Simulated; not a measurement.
# B₂FGeH₃O: a spread of methods and bases, part 2 of 2

Gaussian basis; the settings change from run to run.

### Step 7. SPW92/def2-TZVPP

This run has multiplicity 3.

Contents of in.yaml:

```yaml
crystal:
  periodic: [false, false, false]
  atoms:
    - {symbol: F, position_ang: [2.228561, 0.429094, 1.366219]}
    - {symbol: B, position_ang: [1.131095, 0.198557, 0.659120]}
    - {symbol: B, position_ang: [-0.546297, 0.571052, 0.924976]}
    - {symbol: Ge, position_ang: [-0.659165, -0.395507, -0.898339]}
    - {symbol: O, position_ang: [1.174427, -0.446938, -0.528808]}
    - {symbol: H, position_ang: [-1.279465, 1.089672, 1.701760]}
    - {symbol: H, position_ang: [-0.828178, 0.349690, -2.233332]}
    - {symbol: H, position_ang: [-1.128878, -1.852619, -1.047297]}
basis:
  gaussian: {orbitals: def2-TZVPP}
magnetization: {spin_polarized: true, initial_magnetization: 2}
hamiltonian: {xc: {name: SPW92}}
output: {forces: true}
```

Run with:

```bash
> dft run in.yaml --threads 4 --pin off --events-out ev --progress --plain --max-ram 10444MiB
```

The log of the run, cut to the lines that bear on the results:

```text
Functional definition: SPW92
  name "SPW92"
  cite "Dirac, Proc. Camb. Phil. Soc. 26, 376 (1930) doi:10.1017/S0305004100016108"
  cite "Slater, Phys. Rev. 81, 385 (1951) doi:10.1103/PhysRev.81.385"
  cite "Perdew & Wang, Phys. Rev. B 45, 13244 (1992) doi:10.1103/PhysRevB.45.13244"
[...]
1180 factors; their error is unknown
[...]
mean field -62552.31376379 eV, -2298.7551313381 hartree, gradient 1.4e-5 eV, S^2 2.003246; 4 other end points of the search recorded, 0 dependent functions left out
[...]
reference -62552.31380690 eV, -2298.7551329226 hartree; 32, 30 occupied and 182, 184 virtual orbitals, 1180 factors
Total energy: -62552.31380690 eV, -2298.7551329226 hartree
Atom 0 at     2.228561     0.429094     1.366219 Å, force    -0.818724     0.213425     0.188027 eV/Å
Atom 1 at     1.131095     0.198557     0.659120 Å, force     0.074726    -0.826976    -1.516220 eV/Å
Atom 2 at    -0.546297     0.571052     0.924976 Å, force    -0.901106     0.515838     0.729302 eV/Å
Atom 3 at    -0.659165    -0.395507    -0.898339 Å, force     1.393441     0.112409     0.561480 eV/Å
Atom 4 at     1.174427    -0.446938    -0.528808 Å, force     0.382096    -0.264165    -0.393470 eV/Å
Atom 5 at    -1.279465     1.089672     1.701760 Å, force     0.040399     0.101052     0.197959 eV/Å
Atom 6 at    -0.828178     0.349690    -2.233332 Å, force    -0.063554     0.233909     0.030599 eV/Å
Atom 7 at    -1.128878    -1.852619    -1.047297 Å, force    -0.107277    -0.085492     0.202324 eV/Å
Dipole moment:    -0.479700    -0.096610    -0.301115 e Å
```

Wall time 2.9 s (4 threads of Arm Neoverse V2, shared host).

Largest force 1.729 eV/Å, dipole 2.76 D, ⟨S²⟩ 2.003.

### Step 8. wB97X/aug-cc-pVDZ

This run has unrestricted orbitals, atoms shaken by 0.08 Å, density fitting with def2-universal-jkfit, finite nuclei.

Contents of in.yaml:

```yaml
crystal:
  periodic: [false, false, false]
  atoms:
    - {symbol: F, position_ang: [2.187950, 0.475426, 1.321778]}
    - {symbol: B, position_ang: [1.040621, 0.264938, 0.678197]}
    - {symbol: B, position_ang: [-0.389569, 0.517924, 0.990253]}
    - {symbol: Ge, position_ang: [-0.693840, -0.521245, -0.841130]}
    - {symbol: O, position_ang: [1.246829, -0.382852, -0.612808]}
    - {symbol: H, position_ang: [-1.053659, 1.241104, 1.776599]}
    - {symbol: H, position_ang: [-0.822274, 0.333884, -2.233409]}
    - {symbol: H, position_ang: [-1.102494, -1.733657, -0.957994]}
basis:
  gaussian: {orbitals: aug-cc-pVDZ, fitting: {mean_field: def2-universal-jkfit}, nuclear_model: gaussian}
magnetization: {spin_polarized: true, initial_magnetization: 0}
hamiltonian: {xc: {name: wB97X}}
```

Launched as before.

The log of the run, cut to the lines that bear on the results:

```text
Functional definition: wB97X
  name "wB97X"
  cite "Chai & Head-Gordon, J. Chem. Phys. 128, 084106 (2008) doi:10.1063/1.2834918"
  cite "Becke, J. Chem. Phys. 107, 8554 (1997) doi:10.1063/1.475007"
[...]
  # The coefficients of nought are those of the uniform gas.
[...]
      + exact_x_lr(omega)
[...]
      + integral(e_c_pw_opposite_spin*poly(b97_u_opposite, 1, cos1, cos2, cos3, cos4))
624 factors; integrals over basis functions are off by at most 3.9e-1 eV
624 factors; integrals over basis functions are off by at most 8.2e-4 eV
[...]
mean field -62682.28259319 eV, -2303.5313977227 hartree, gradient 2.0e-5 eV, S^2 0.000000; 0 other end points of the search recorded, 0 dependent functions left out
reference -62682.28253981 eV, -2303.5313957608 hartree; 31, 31 occupied and 124, 124 virtual orbitals, 624 factors
Total energy: -62682.28253981 eV, -2303.5313957608 hartree
```

It took 8 s on 4 threads of Arm Neoverse V2, shared host; peak memory 0.68 GiB.

⟨S²⟩ 0.000.

### Step 9. HF/6-31G*

Options: multiplicity 3, atoms shaken by 0.08 Å.

Contents of in.yaml:

```yaml
crystal:
  periodic: [false, false, false]
  atoms:
    - {symbol: F, position_ang: [2.159748, 0.425110, 1.220143]}
    - {symbol: B, position_ang: [1.106144, 0.187666, 0.635827]}
    - {symbol: B, position_ang: [-0.655006, 0.512665, 0.936578]}
    - {symbol: Ge, position_ang: [-0.605085, -0.424578, -0.886953]}
    - {symbol: O, position_ang: [1.234825, -0.533617, -0.547695]}
    - {symbol: H, position_ang: [-1.173481, 1.130992, 1.759956]}
    - {symbol: H, position_ang: [-0.792186, 0.332118, -2.200255]}
    - {symbol: H, position_ang: [-1.269828, -1.951058, -1.038841]}
basis:
  gaussian: {orbitals: "6-31G*"}
magnetization: {spin_polarized: true, initial_magnetization: 2}
hamiltonian: {xc: {name: HF}}
```

Same command.

The log of the run:

```text
Functional definition: HF
  name "HF"
  cite "Fock, Z. Phys. 61, 126 (1930) doi:10.1007/BF01340294"
  parent pbe
  exchange = exact_x
  correlation = 0
936 factors; integrals over basis functions are off by at most 7.9e-4 eV
mean field evaluation 1: about -62594.5237 eV, gradient 3.0e1 eV
mean field evaluation 2: about -62594.5666 eV, gradient 3.0e1 eV
mean field evaluation 4: about -62598.7964 eV, gradient 3.4e0 eV
mean field evaluation 8: about -62598.9329 eV, gradient 3.0e-1 eV
mean field evaluation 16: about -62589.5762 eV, gradient 5.8e0 eV
mean field -62598.93734915 eV, -2300.4685164974 hartree, gradient 4.1e-5 eV, S^2 2.019690; 2 other end points of the search recorded, 0 dependent functions left out
reference -62598.93734915 eV, -2300.4685164974 hartree; 32, 30 occupied and 69, 71 virtual orbitals, 936 factors
Total energy: -62598.93734915 eV, -2300.4685164974 hartree
```

Run time: 1.3 s. Hardware: 4 threads of Arm Neoverse V2, shared host.

⟨S²⟩ 2.020.

### Step 10. B2PLYP/def2-TZVPP

Contents of in.yaml:

```yaml
crystal:
  periodic: [false, false, false]
  atoms:
    - {symbol: F, position_ang: [2.228561, 0.429094, 1.366219]}
    - {symbol: B, position_ang: [1.131095, 0.198557, 0.659120]}
    - {symbol: B, position_ang: [-0.546297, 0.571052, 0.924976]}
    - {symbol: Ge, position_ang: [-0.659165, -0.395507, -0.898339]}
    - {symbol: O, position_ang: [1.174427, -0.446938, -0.528808]}
    - {symbol: H, position_ang: [-1.279465, 1.089672, 1.701760]}
    - {symbol: H, position_ang: [-0.828178, 0.349690, -2.233332]}
    - {symbol: H, position_ang: [-1.128878, -1.852619, -1.047297]}
basis:
  gaussian: {orbitals: def2-TZVPP}
hamiltonian: {xc: {name: B2PLYP}}
output: {forces: true}
```

Launched as before.

The log of the run, cut to the lines that bear on the results:

```text
Functional definition: B2PLYP
  name "B2PLYP"
  cite "Grimme, J. Chem. Phys. 124, 034108 (2006) doi:10.1063/1.2148954"
  cite "Becke, Phys. Rev. A 38, 3098 (1988) doi:10.1103/PhysRevA.38.3098"
  cite "Lee, Yang & Parr, Phys. Rev. B 37, 785 (1988) doi:10.1103/PhysRevB.37.785"
[...]
1350 factors; integrals over basis functions are off by at most 8.8e-4 eV
[...]
mean field -62665.37504180 eV, -2302.9100566692 hartree, gradient 4.3e-6 eV, S^2 0.000000; 0 other end points of the search recorded, 0 dependent functions left out
13 core orbitals not correlated: weight in the atoms' cores, before any rotation towards them, 1.000 or more for the frozen orbitals, at most 0.000 for the correlated occupied ones
reference -62665.37521263 eV, -2302.9100629471 hartree; 18, 18 occupied and 183, 183 virtual orbitals, 1350 factors
second order -30.23140659 eV of doubles, -0.00000000 eV of singles
[...]
Total energy: -62673.53769241 eV, -2303.2100285463 hartree
Atom 0 at     2.228561     0.429094     1.366219 Å, force     0.181577     0.044357     0.128297 eV/Å
Atom 1 at     1.131095     0.198557     0.659120 Å, force    -0.115946     0.104604     0.164901 eV/Å
Atom 2 at    -0.546297     0.571052     0.924976 Å, force    -0.085431     0.081258     0.129737 eV/Å
Atom 3 at    -0.659165    -0.395507    -0.898339 Å, force    -0.255801    -0.086189    -0.225955 eV/Å
Atom 4 at     1.174427    -0.446938    -0.528808 Å, force     0.123610    -0.114019    -0.180465 eV/Å
Atom 5 at    -1.279465     1.089672     1.701760 Å, force     0.113392    -0.072370    -0.105766 eV/Å
Atom 6 at    -0.828178     0.349690    -2.233332 Å, force     0.008980    -0.055212     0.085859 eV/Å
Atom 7 at    -1.128878    -1.852619    -1.047297 Å, force     0.029620     0.097571     0.003391 eV/Å
Dipole moment:    -0.616425     0.042082    -0.078290 e Å
```

Run time: 10 s. Hardware: 4 threads of Arm Neoverse V2, shared host; peak memory 0.7 GiB.

Largest force 0.352 eV/Å, dipole 2.99 D.

### Step 11. The runs in one table

```
               level  charge  multiplicity  geometry  functions  energy (eV)   time
  B3LYP5/aug-cc-pVDZ       0             1   relaxed        155   -62679.692  1.1 s
r2SCAN50/def2-mTZVPP       0             1   relaxed        137   -62681.697  2.3 s
 B2GP-PLYP/def2-TZVP       0             1   relaxed        190   -62668.619  6.5 s
   B3LYP/aug-cc-pVDZ       0             1   relaxed        155   -62686.459  3.1 s
         wB97X/6-31G       0             1    shaken         71   -62671.339  2.5 s
    SPW92/def2-TZVPP       0             3   relaxed        214   -62552.314  2.9 s
   wB97X/aug-cc-pVDZ       0             1    shaken        155   -62682.283    8 s
           HF/6-31G*       0             3    shaken        101   -62598.937  1.3 s
   B2PLYP/def2-TZVPP       0             1   relaxed        214   -62673.538   10 s
```

### Step 12. What came out

The summary covers parts 1 to 2.

| quantity | value |
| --- | --- |
| runs | 9 |
| quickest | B3LYP5/aug-cc-pVDZ, 1.1 s |
| slowest | B2PLYP/def2-TZVPP, 10 s |
| spread of total energies, same state and geometry | 17.8 eV |
| dipole, same state and geometry | 2.99 to 3.06 D |

B2PLYP/def2-TZVPP took 9 times as long as B3LYP5/aug-cc-pVDZ. The jobs differ in tasks and options as well as level. The totals spread over 18 eV; they can't be compared across methods or bases. At the PBE0-D4/def2-TZVP geometry and in the same state, runs without warnings or point charges leave forces up to 0.95 eV/Å (B3LYP5/aug-cc-pVDZ), against 8.2 eV/Å where the atoms were moved. At that geometry and state the dipole changes by 2 % between the lowest and highest value.
